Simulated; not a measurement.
This script for a check of forces and pressure against finite differences of SnTe3 (distorted cell) with the DFT code, driven from Python holds a mistake.

`snte3.py`
```python
# -*- coding: utf-8 -*-
import dft as az
import numpy as np

config = {
    'xc': 'pbe',
    'filling': 'Fixed',
    'ecut': 540,
    'mesh': (4, 4, 4),
    'tolerance': 1e-09,
}

VECTORS = np.array([
    [0.0, 3.86122, 3.86122],
    [3.86122, 0.0, 3.86122],
    [3.86122, 3.86122, 0.0],
])
SITES = [
    ('Sn', (0.00242, 0.998, 0.98973)),
    ('Te', (0.24633, 0.26436, 0.26448)),
    ('Te', (0.75426, 0.76438, 0.72802)),
    ('Te', (0.53062, 0.4725, 0.51501)),
]


def on_lattice(cell):
    crystal = az.Crystal(lattice=az.Lattice.of(cell))
    for symbol, position in SITES:
        crystal = crystal.atom(symbol, position)
    return crystal

def solve(crystal):
    return (
        crystal.calculation()
        .functional(config['xc'])
        .occupations(config['filling'])
        .basis(config['ecut'], xc_grid=2)
        .kpoints(*config['mesh'])
        .scf(tolerance=config['tolerance'])
        .forces()
        .stress()
        .run(threads=1)
    ).report


centre = solve(on_lattice(VECTORS))
start = on_lattice(VECTORS)
print(f'force on atom 3 along x: analytic {centre["forces_ev_ang"][3][0]:.4f} eV/A')
for h in (0.004, 0.016):
    shift = np.eye(3)[0] * h @ np.linalg.inv(VECTORS)
    plus, minus = (solve(start.move(3, to=np.array(SITES[3][1]) + sign * shift))['lagrangian_ev'] for sign in (1, -1))
    print(f'  step {h} A: numerical {-(plus - minus) / (2 * h):.4f} eV/A')
volume = abs(np.linalg.det(VECTORS))
larger, smaller = (solve(on_lattice(VECTORS * (1 + sign * 0.005) ** (1 / 3)))['lagrangian_ev'] for sign in (1, -1))
numerical = -(larger - smaller) / (0.01 * volume) * 160.21766
print(f'pressure: analytic {np.trace(centre["stress_gpa"]) / 3:.3f}, numerical {numerical:.3f} GPa')
```

```console
$ python snte3.py
DeckWarning: output.stress: scf.convergence.dr2_threshold = 1e-9 eV is looser than the 4e-10 eV advised for a printed stress (1e-10 eV for each atom of the cell: 4). What an SCF threshold leaves in a [...]
RunWarning: iter 1: σ=0 fill of 31 bands saw a band overlap (occupied 11.4220 eV > unoccupied 9.0913 eV) — on an unconverged iterate often a transient of an unconverged empty band; one that stands at [...]
RunWarning: the bands overlap at the fill by count (31 filled at each k-point of a channel): the highest filled level, 11.442395 eV at k-index 2, stands 2.3609 eV over the lowest empty one, 9.081495 [...]
force on atom 3 along x: analytic -0.3558 eV/A
  step 0.004 A: numerical -0.3558 eV/A
  step 0.016 A: numerical -0.3556 eV/A
pressure: analytic 1.979, numerical 1.980 GPa
```
(Warnings from the package without file and line, shortened, repeats left out.)

The script ran to its end, but the result can't be trusted. Why?

The fault: fixed occupations, though the bands overlap at this level of theory. Mended:

```diff
--- before
+++ after
@@ -6,3 +6,4 @@
     'xc': 'pbe',
-    'filling': 'Fixed',
+    'filling': 'fermi_dirac',
+    'sigma': 0.05,
     'ecut': 540,
@@ -35,3 +36,3 @@
         .functional(config['xc'])
-        .occupations(config['filling'])
+        .occupations(config['filling'], width=config['sigma'])
         .basis(config['ecut'], xc_grid=2)
```

The mended script runs so:

```console
$ python snte3.py
DeckWarning: output.stress: scf.convergence.dr2_threshold = 1e-9 eV is looser than the 4e-10 eV advised for a printed stress (1e-10 eV for each atom of the cell: 4). What an SCF threshold leaves in a [...]
force on atom 3 along x: analytic -0.1264 eV/A
  step 0.004 A: numerical -0.1264 eV/A
  step 0.016 A: numerical -0.1262 eV/A
pressure: analytic 0.950, numerical 0.952 GPa
```
(Warnings from the package without file and line, shortened.)

Reading the output:
- For a metal this k-point mesh is coarse: on a finer one energies can move by several to tens of meV an atom and pressures by half a GPa or more, differences at one mesh by less.
- Pressure is positive in compression.
- The cell is a database structure, distorted on purpose.
- The central difference errs as the square of the step, so the shorter step is the fairer test; what remains comes from the finite grid and the SCF threshold.
- Hardware and time: 95 s on 1 thread of Arm Neoverse V2 (shared host), peak memory 0.54 GiB.
